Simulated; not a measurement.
**CHGeSi (quartet): from Hartree-Fock to the top rungs, cc-pVDZ**

Aim: climb from Hartree-Fock through coupled cluster for CHGeSi (quartet) at one geometry and basis, and see what each rung misses.

Computed with an electronic-structure code, Gaussian basis. Level: cc-pVDZ, core rule «outside noble gas», up to 20 orbitals frozen.

To be run: UHF; CCSD(T) on ROHF; CCSD(T) on UHF; BCCD(T) on ROHF; CISD as a restricted active space (open shells left free, so some higher excitations enter); CCSDT(Q) on ROHF; CCSDT(Q) on UHF.

27 further runs of the same task are left out: 15 that didn't finish, 12 set aside as unsound or not needed. Runs told in other sessions of the task aren't counted.

### Step 1. The system

The geometry is a PBE0/def2-TZVP stationary point (not a proven minimum). No spin-orbit coupling is included. The filled d shell of Ge may be among the frozen orbitals whatever the setting's name suggests.

4 atoms, charge 0, spin multiplicity 4.

Atoms are counted from 1 here; the program's logs count them from 0.

Bond lengths: C1–Ge2 1.904 Å, Ge2–Si3 2.327 Å, Si3–H4 1.543 Å. Angles: C1–Ge2–Si3 165.2°, Ge2–Si3–H4 77.6°.

Coordinates:

```
C     0.0000   -0.2145    2.2735
Ge    0.0000    0.0785    0.3918
Si    0.0000   -0.1607   -1.9229
H     0.0000    1.3725   -1.7491
```

In the tables R marks a restricted open-shell determinant and U an unrestricted one; energies count from the table's Hartree-Fock row.

### Step 2. UHF

The input, in.yaml:

```yaml
crystal:
  periodic: [false, false, false]
  atoms:
    - {symbol: C, position_ang: [0.000000, -0.214501, 2.273453]}
    - {symbol: Ge, position_ang: [0.000000, 0.078542, 0.391845]}
    - {symbol: Si, position_ang: [0.000000, -0.160665, -1.922927]}
    - {symbol: H, position_ang: [0.000000, 1.372452, -1.749119]}
basis:
  gaussian: {orbitals: cc-pVDZ}
magnetization: {spin_polarized: true, initial_magnetization: 3}
hamiltonian: {xc: hf}
output: {orbitals: {seedname: orbitals}}
```

Started as:

```
$ dft run in.yaml --threads 1 --pin off --events-out ev --progress --plain --max-ram 2393MiB
```

What it wrote:

```text
Functional definition: HF
  name "HF"
  cite "Fock, Z. Phys. 61, 126 (1930) doi:10.1007/BF01340294"
  parent pbe
  exchange = exact_x
  correlation = 0
690 factors; integrals over basis functions are off by at most 1.2e-3 eV
mean field evaluation 1: about -65372.5499 eV, gradient 8.9e0 eV
mean field evaluation 2: about -65372.5567 eV, gradient 8.9e0 eV
mean field evaluation 4: about -65374.3255 eV, gradient 3.9e0 eV
mean field evaluation 8: about -65375.2343 eV, gradient 3.0e-1 eV
mean field evaluation 16: about -65372.7401 eV, gradient 8.9e0 eV
mean field evaluation 32: about -65374.2725 eV, gradient 1.3e0 eV
mean field evaluation 64: about -65374.3517 eV, gradient 3.7e0 eV
mean field evaluation 96: about -65367.8808 eV, gradient 1.7e1 eV
mean field evaluation 128: about -65374.3109 eV, gradient 5.6e-1 eV
mean field evaluation 160: about -65373.9255 eV, gradient 2.5e0 eV
mean field evaluation 192: about -65375.0370 eV, gradient 1.0e0 eV
mean field evaluation 224: about -65372.8316 eV, gradient 5.4e0 eV
mean field evaluation 256: about -65374.7910 eV, gradient 8.7e-4 eV
mean field evaluation 288: about -65369.8901 eV, gradient 7.9e0 eV
mean field -65375.24383954 eV, -2402.4958981713 hartree, gradient 1.9e-5 eV, S^2 4.445158; 9 other end points of the search recorded, 0 dependent functions left out
reference -65375.24383954 eV, -2402.4958981713 hartree; 28, 25 occupied and 36, 39 virtual orbitals, 690 factors
Total energy: -65375.24383954 eV, -2402.4958981713 hartree
```

Run time: 14 s. Hardware: 1 thread of Arm Neoverse V1, shared host.

From the report: ⟨S²⟩ of the determinant 4.445 (pure quartet: 3.75). The determinant of HF (⟨S²⟩ 4.45) is far from a pure spin state, so its energy mixes those of several spin states; that is harmless only where they are near-degenerate.

### Step 3. CCSD(T) on ROHF

Changes to in.yaml since step 2:

```diff
@@ -9,4 +9,3 @@
   gaussian: {orbitals: cc-pVDZ}
-magnetization: {spin_polarized: true, initial_magnetization: 3}
-hamiltonian: {xc: hf}
-output: {orbitals: {seedname: orbitals}}
+magnetization: {spin_polarized: false, initial_magnetization: 3}
+correlation: {method: ccsd_t, electrons: outside_noble_gas}
```

Launched as before.

What it wrote, shortened:

```text
Functional definition: HF
  name "HF"
  cite "Fock, Z. Phys. 61, 126 (1930) doi:10.1007/BF01340294"
  parent pbe
[...]
690 factors; integrals over basis functions are off by at most 1.2e-3 eV
[...]
mean field -65374.54408139 eV, -2402.4701825337 hartree, gradient 3.8e-6 eV, S^2 3.750000; 17 other end points of the search recorded, 0 dependent functions left out
[...]
determinant -65374.54408139 eV, -2402.4701825337 hartree, with singles and doubles -65382.43671101 eV, -2402.7602313223 hartree
determinant -65374.51028186 eV, -2402.4689404238 hartree, with singles and doubles -65382.38717813 eV, -2402.7584110224 hartree
determinant -65373.61279364 eV, -2402.4359583401 hartree, with singles and doubles -65381.86195929 eV, -2402.7391095863 hartree
determinant -65373.30276749 eV, -2402.4245650893 hartree, with singles and doubles -65380.78439966 eV, -2402.6995100001 hartree
[...]
determinant -65371.05386018 eV, -2402.3419192700 hartree, with singles and doubles -65379.44969594 eV, -2402.6504605433 hartree
determinant -65374.54408139 eV, -2402.4701825337 hartree, with singles and doubles -65382.44384415 eV, -2402.7604934603 hartree
determinant -65374.51028186 eV, -2402.4689404238 hartree, with singles and doubles -65382.43277972 eV, -2402.7600868499 hartree
unrestricted determinant -65375.24383954 eV, -2402.4958981713 hartree, S^2 4.4452
20 core orbitals not correlated: weight in the atoms' cores, before any rotation towards them, 0.999 or more for the frozen orbitals, at most 0.001 for the correlated occupied ones
reference -65374.51028186 eV, -2402.4689404238 hartree; 8, 5 occupied and 36, 39 virtual orbitals, 690 factors
second order -6.35217555 eV of doubles, -0.06853305 eV of singles
cycle   1  -7.92249829 eV  change   -4.3e-7 eV  update   3.5e-6
perturbative correction -0.48131427 eV, -0.0176879731 hartree
Total energy: -65382.91409442 eV, -2402.7777748389 hartree
```

Wall time 51 s (1 thread of Arm Neoverse V1, shared host).

From the report: correlation -8.4038 eV; T1 0.093; largest double amplitude 0.13.

### Step 4. CCSD(T) on UHF

Changes to in.yaml since step 3:

```diff
@@ -9,3 +9,3 @@
   gaussian: {orbitals: cc-pVDZ}
-magnetization: {spin_polarized: false, initial_magnetization: 3}
+magnetization: {spin_polarized: true, initial_magnetization: 3}
 correlation: {method: ccsd_t, electrons: outside_noble_gas}
```

Same command.

What it wrote, shortened:

```text
Functional definition: HF
  name "HF"
  cite "Fock, Z. Phys. 61, 126 (1930) doi:10.1007/BF01340294"
  parent pbe
[...]
690 factors; integrals over basis functions are off by at most 1.2e-3 eV
[...]
mean field -65375.24383954 eV, -2402.4958981713 hartree, gradient 9.2e-6 eV, S^2 4.445158; 21 other end points of the search recorded, 0 dependent functions left out
determinant -65375.24383954 eV, -2402.4958981713 hartree, with singles and doubles -65382.47264367 eV, -2402.7615518232 hartree
determinant -65374.93316527 eV, -2402.4844811025 hartree, with singles and doubles -65382.16325459 eV, -2402.7501819841 hartree
determinant -65374.79096862 eV, -2402.4792554721 hartree, with singles and doubles -65382.42425547 eV, -2402.7597735895 hartree
determinant -65374.71475225 eV, -2402.4764545718 hartree, with singles and doubles -65382.42945990 eV, -2402.7599648487 hartree
[...]
determinant -65374.93316527 eV, -2402.4844811025 hartree, with singles and doubles -65382.34023724 eV, -2402.7566859766 hartree
determinant -65374.79096862 eV, -2402.4792554721 hartree, with singles and doubles -65382.43875282 eV, -2402.7603063575 hartree
determinant -65374.71475225 eV, -2402.4764545718 hartree, with singles and doubles -65382.44242670 eV, -2402.7604413702 hartree
determinant -65374.15135961 eV, -2402.4557502742 hartree, with singles and doubles -65381.88785812 eV, -2402.7400613504 hartree
20 core orbitals not correlated: weight in the atoms' cores, before any rotation towards them, 0.999 or more for the frozen orbitals, at most 0.001 for the correlated occupied ones
reference -65375.24383954 eV, -2402.4958981713 hartree; 8, 5 occupied and 36, 39 virtual orbitals, 690 factors
second order -5.68283253 eV of doubles, -0.00000000 eV of singles
cycle   1  -7.25295870 eV  change    1.3e-6 eV  update   3.1e-6
perturbative correction -0.41257901 eV, -0.0151619988 hartree
Total energy: -65382.90937725 eV, -2402.7776014861 hartree
```

Run time: 71 s. Hardware: 1 thread of Arm Neoverse V1, shared host.

From the report: ⟨S²⟩ of the determinant 4.445 (pure quartet: 3.75); correlation -7.6655 eV; T1 0.065; largest double amplitude 0.10. The determinant of CCSD(T) (⟨S²⟩ 4.45) is far from a pure spin state, so its energy mixes those of several spin states; high orders of coupled cluster remove much of that, low ones don't.

### Step 5. BCCD(T) on ROHF

Changes to in.yaml since step 4:

```diff
@@ -9,3 +9,3 @@
   gaussian: {orbitals: cc-pVDZ}
-magnetization: {spin_polarized: true, initial_magnetization: 3}
-correlation: {method: ccsd_t, electrons: outside_noble_gas}
+magnetization: {spin_polarized: false, initial_magnetization: 3}
+correlation: {method: bccd_t, electrons: outside_noble_gas}
```

Launched as before.

What it wrote, shortened:

```text
Functional definition: HF
  name "HF"
  cite "Fock, Z. Phys. 61, 126 (1930) doi:10.1007/BF01340294"
  parent pbe
[...]
690 factors; integrals over basis functions are off by at most 1.2e-3 eV
[...]
mean field -65374.54408139 eV, -2402.4701825337 hartree, gradient 3.8e-6 eV, S^2 3.750000; 17 other end points of the search recorded, 0 dependent functions left out
[...]
determinant -65374.54408139 eV, -2402.4701825337 hartree, with singles and doubles -65382.43671101 eV, -2402.7602313223 hartree
determinant -65374.51028186 eV, -2402.4689404238 hartree, with singles and doubles -65382.38717813 eV, -2402.7584110224 hartree
determinant -65373.61279364 eV, -2402.4359583401 hartree, with singles and doubles -65381.86195929 eV, -2402.7391095863 hartree
determinant -65373.30276749 eV, -2402.4245650893 hartree, with singles and doubles -65380.78439966 eV, -2402.6995100001 hartree
[...]
determinant -65371.05386018 eV, -2402.3419192700 hartree, with singles and doubles -65379.44969594 eV, -2402.6504605433 hartree
determinant -65374.54408139 eV, -2402.4701825337 hartree, with singles and doubles -65382.44384415 eV, -2402.7604934603 hartree
determinant -65374.51028186 eV, -2402.4689404238 hartree, with singles and doubles -65382.43277972 eV, -2402.7600868499 hartree
unrestricted determinant -65375.24383954 eV, -2402.4958981713 hartree, S^2 4.4452
20 core orbitals not correlated: weight in the atoms' cores, before any rotation towards them, 0.999 or more for the frozen orbitals, at most 0.001 for the correlated occupied ones
reference -65374.51028186 eV, -2402.4689404238 hartree; 8, 5 occupied and 36, 39 virtual orbitals, 690 factors
second order -6.35217555 eV of doubles, -0.06853305 eV of singles
cycle   1  -7.88952130 eV  change    3.3e-2 eV  update   7.3e-2
[...]
cycle  17  -7.91949318 eV  change   -1.5e-6 eV  update   1.1e-5
perturbative correction -0.50086448 eV, -0.0184064303 hartree
Total energy: -65382.93063953 eV, -2402.7783828604 hartree
```

Wall time 50 s (1 thread of Arm Neoverse V1, shared host).

From the report: correlation -8.4204 eV; largest double amplitude 0.10.

### Step 6. CISD as a restricted active space (open shells left free, so some higher excitations enter)

Changes to in.yaml since step 5:

```diff
@@ -10,2 +10,2 @@
 magnetization: {spin_polarized: false, initial_magnetization: 3}
-correlation: {method: bccd_t, electrons: outside_noble_gas}
+correlation: {active_space: {ras: {orbitals: [5, 3, 36], electrons: 13, max_holes: 2, max_particles: 2}, fixed_orbitals: true}}
```

Same command.

What it wrote:

```text
Functional definition: HF
  name "HF"
  cite "Fock, Z. Phys. 61, 126 (1930) doi:10.1007/BF01340294"
  parent pbe
  exchange = exact_x
  correlation = 0
690 factors; integrals over basis functions are off by at most 1.2e-3 eV
mean field evaluation 1: about -65373.6172 eV, gradient 1.1e1 eV
mean field evaluation 2: about -65373.6236 eV, gradient 1.1e1 eV
mean field evaluation 4: about -65374.4773 eV, gradient 3.1e0 eV
mean field evaluation 8: about -65374.5361 eV, gradient 2.5e-1 eV
mean field evaluation 16: about -65371.9656 eV, gradient 1.5e1 eV
mean field evaluation 32: about -65374.5441 eV, gradient 3.4e-6 eV
mean field evaluation 64: about -65374.5384 eV, gradient 4.6e-1 eV
mean field -65374.54408139 eV, -2402.4701825337 hartree, gradient 3.8e-6 eV, S^2 3.750000; 10 other end points of the search recorded, 0 dependent functions left out
reference -65374.54408139 eV, -2402.4701825337 hartree; 28, 25 occupied and 36, 39 virtual orbitals, 690 factors
state -65381.54323494 eV, -2402.7273966823 hartree
Total energy: -65381.54323494 eV, -2402.7273966823 hartree
```

Run time: 23 s. Hardware: 1 thread of Arm Neoverse V1, shared host.

From the report: 219,203 determinants.

### Step 7. CCSDT(Q) on ROHF

Changes to in.yaml since step 6:

```diff
@@ -10,2 +10,2 @@
 magnetization: {spin_polarized: false, initial_magnetization: 3}
-correlation: {active_space: {ras: {orbitals: [5, 3, 36], electrons: 13, max_holes: 2, max_particles: 2}, fixed_orbitals: true}}
+correlation: {method: ccsdt_q, electrons: outside_noble_gas}
```

The command is unchanged.

What it wrote, shortened:

```text
Functional definition: HF
  name "HF"
  cite "Fock, Z. Phys. 61, 126 (1930) doi:10.1007/BF01340294"
  parent pbe
[...]
1247 factors; integrals over basis functions are off by at most 1.8e-7 eV
[...]
mean field -65374.54420604 eV, -2402.4701871144 hartree, gradient 9.6e-6 eV, S^2 3.750000; 17 other end points of the search recorded, 0 dependent functions left out
[...]
determinant -65374.54420604 eV, -2402.4701871144 hartree, with singles and doubles -65382.43684715 eV, -2402.7602363252 hartree
determinant -65374.51040859 eV, -2402.4689450812 hartree, with singles and doubles -65382.38731109 eV, -2402.7584159088 hartree
determinant -65373.61291750 eV, -2402.4359628918 hartree, with singles and doubles -65381.86209264 eV, -2402.7391144868 hartree
determinant -65373.30289085 eV, -2402.4245696226 hartree, with singles and doubles -65380.78454025 eV, -2402.6995151666 hartree
[...]
determinant -65371.05397629 eV, -2402.3419235370 hartree, with singles and doubles -65379.44981688 eV, -2402.6504649877 hartree
determinant -65374.54420604 eV, -2402.4701871144 hartree, with singles and doubles -65382.44398040 eV, -2402.7604984674 hartree
determinant -65374.51040859 eV, -2402.4689450812 hartree, with singles and doubles -65382.43291060 eV, -2402.7600916598 hartree
unrestricted determinant -65375.24396452 eV, -2402.4959027643 hartree, S^2 4.4452
20 core orbitals not correlated: weight in the atoms' cores, before any rotation towards them, 0.999 or more for the frozen orbitals, at most 0.001 for the correlated occupied ones
reference -65374.51040859 eV, -2402.4689450812 hartree; 8, 5 occupied and 36, 39 virtual orbitals, 1247 factors
second order -6.35220380 eV of doubles, -0.06853303 eV of singles
cycle   1  -7.12415041 eV  change   -7.0e-1 eV  update   1.5e-1
[...]
cycle  32  -8.50209334 eV  change   -1.1e-7 eV  update   4.8e-7
perturbative correction -0.06422292 eV, -0.0023601489 hartree
Total energy: -65383.07672486 eV, -2402.7837513974 hartree
```

Run time: 2.6 min. Hardware: 1 thread of Arm Neoverse V1, shared host; peak memory 0.86 GiB.

From the report: correlation -8.5663 eV; T1 0.106; largest double amplitude 0.16.

### Step 8. CCSDT(Q) on UHF

Changes to in.yaml since step 7:

```diff
@@ -9,3 +9,3 @@
   gaussian: {orbitals: cc-pVDZ}
-magnetization: {spin_polarized: false, initial_magnetization: 3}
+magnetization: {spin_polarized: true, initial_magnetization: 3}
 correlation: {method: ccsdt_q, electrons: outside_noble_gas}
```

The command is unchanged.

What it wrote, shortened:

```text
Functional definition: HF
  name "HF"
  cite "Fock, Z. Phys. 61, 126 (1930) doi:10.1007/BF01340294"
  parent pbe
[...]
1247 factors; integrals over basis functions are off by at most 1.8e-7 eV
[...]
mean field -65375.24396452 eV, -2402.4959027643 hartree, gradient 3.9e-6 eV, S^2 4.445159; 21 other end points of the search recorded, 0 dependent functions left out
determinant -65375.24396452 eV, -2402.4959027643 hartree, with singles and doubles -65382.47277396 eV, -2402.7615566112 hartree
determinant -65374.93328951 eV, -2402.4844856683 hartree, with singles and doubles -65382.16338790 eV, -2402.7501868833 hartree
determinant -65374.79109492 eV, -2402.4792601133 hartree, with singles and doubles -65382.42437125 eV, -2402.7597778444 hartree
determinant -65374.71487808 eV, -2402.4764591963 hartree, with singles and doubles -65382.42959531 eV, -2402.7599698253 hartree
[...]
determinant -65374.79109492 eV, -2402.4792601133 hartree, with singles and doubles -65382.43887719 eV, -2402.7603109278 hartree
determinant -65374.71487808 eV, -2402.4764591963 hartree, with singles and doubles -65382.44256249 eV, -2402.7604463601 hartree
determinant -65374.15148387 eV, -2402.4557548408 hartree, with singles and doubles -65381.88799195 eV, -2402.7400662688 hartree
20 core orbitals not correlated: weight in the atoms' cores, before any rotation towards them, 0.999 or more for the frozen orbitals, at most 0.001 for the correlated occupied ones
reference -65375.24396452 eV, -2402.4959027643 hartree; 8, 5 occupied and 36, 39 virtual orbitals, 1247 factors
second order -5.68284876 eV of doubles, -0.00000000 eV of singles
cycle   1  -6.48332483 eV  change   -8.0e-1 eV  update   1.3e-1
[...]
cycle  29  -7.78202154 eV  change   -7.1e-7 eV  update   9.8e-7
perturbative correction -0.05429074 eV, -0.0019951478 hartree
Total energy: -65383.08027680 eV, -2402.7838819289 hartree
```

Wall time 3 min (1 thread of Arm Neoverse V1, shared host); peak memory 0.68 GiB.

From the report: ⟨S²⟩ of the determinant 4.445 (pure quartet: 3.75); correlation -7.8363 eV; T1 0.076; largest double amplitude 0.13. The determinant of CCSDT(Q) (⟨S²⟩ 4.45) is far from a pure spin state, so its energy mixes those of several spin states; high orders of coupled cluster remove much of that, low ones don't.

### Step 9. All levels against the top one

No level here is safe as a reference; RCCSDT(Q) serves as a yardstick only. Rows without a time are mean-field rows or come out of runs for another level: lower rungs of the coupled-cluster runs, or the Hartree-Fock search.

Differences are taken before rounding.

| method | energy from the lowest ROHF (meV) | from RCCSDT(Q) (meV) | time |
| --- | --- | --- | --- |
| ROHF | 0.0 | +8532.6 |  |
| UHF | -699.8 | +7832.9 |  |
| RMP2 | -6386.9 | +2145.7 |  |
| UMP2 | -6382.6 | +2150.1 |  |
| RCCSD | -7888.7 | +643.9 |  |
| UCCSD | -7952.7 | +579.9 |  |
| RCCSD(T) | -8370.0 | +162.6 | 51 s |
| UCCSD(T) | -8365.3 | +167.3 | 71 s |
| BCCD(T) | -8386.6 | +146.1 | 50 s |
| RCCSDT | -8468.4 | +64.2 |  |
| UCCSDT | -8481.9 | +50.7 |  |
| RCCSDT(Q) | -8532.6 | 0 | 2.6 min |
| UCCSDT(Q) | -8536.2 | -3.6 | 3 min |

Among the levels timed on like hardware and quicker than the yardstick, those that no quicker one beats, quickest first: BCCD(T) (50 s, +146.1 meV).

Not comparable, so not listed: CISD as a restricted active space (open shells left free, so some higher excitations enter) (they don't share determinant, frozen orbitals or solution with the rows shown, or repeat one).

The ROHF row is the lowest such solution found; the determinant under the restricted MP2 and coupled-cluster rows lies 0.03 eV higher.

With the free atoms at the same levels and basis (separate runs), the atomisation energy is 7.066 eV at RCCSDT(Q), 6.933 eV at RCCSD(T), 6.917 eV at UCCSD(T), 4.185 eV at ROHF.

### Step 10. Results

```
                     quantity        value
RCCSDT(Q) from the ROHF energy   -8.5326 eV
          RMP2 from RCCSDT(Q)  +2145.7 meV
          UMP2 from RCCSDT(Q)  +2150.1 meV
         RCCSD from RCCSDT(Q)   +643.9 meV
      RCCSD(T) from RCCSDT(Q)   +162.6 meV
      UCCSD(T) from RCCSDT(Q)   +167.3 meV
     UCCSDT(Q) from RCCSDT(Q)     -3.6 meV
                T1 diagnostic        0.093
```

What this shows: RCCSD(T) lands +162.6 meV from the yardstick (1.9 % of the correlation energy). Coupled cluster took another determinant than the lowest Hartree-Fock one. Warnings: spin contamination; coupled cluster took another determinant than the lowest; large T1 diagnostic.
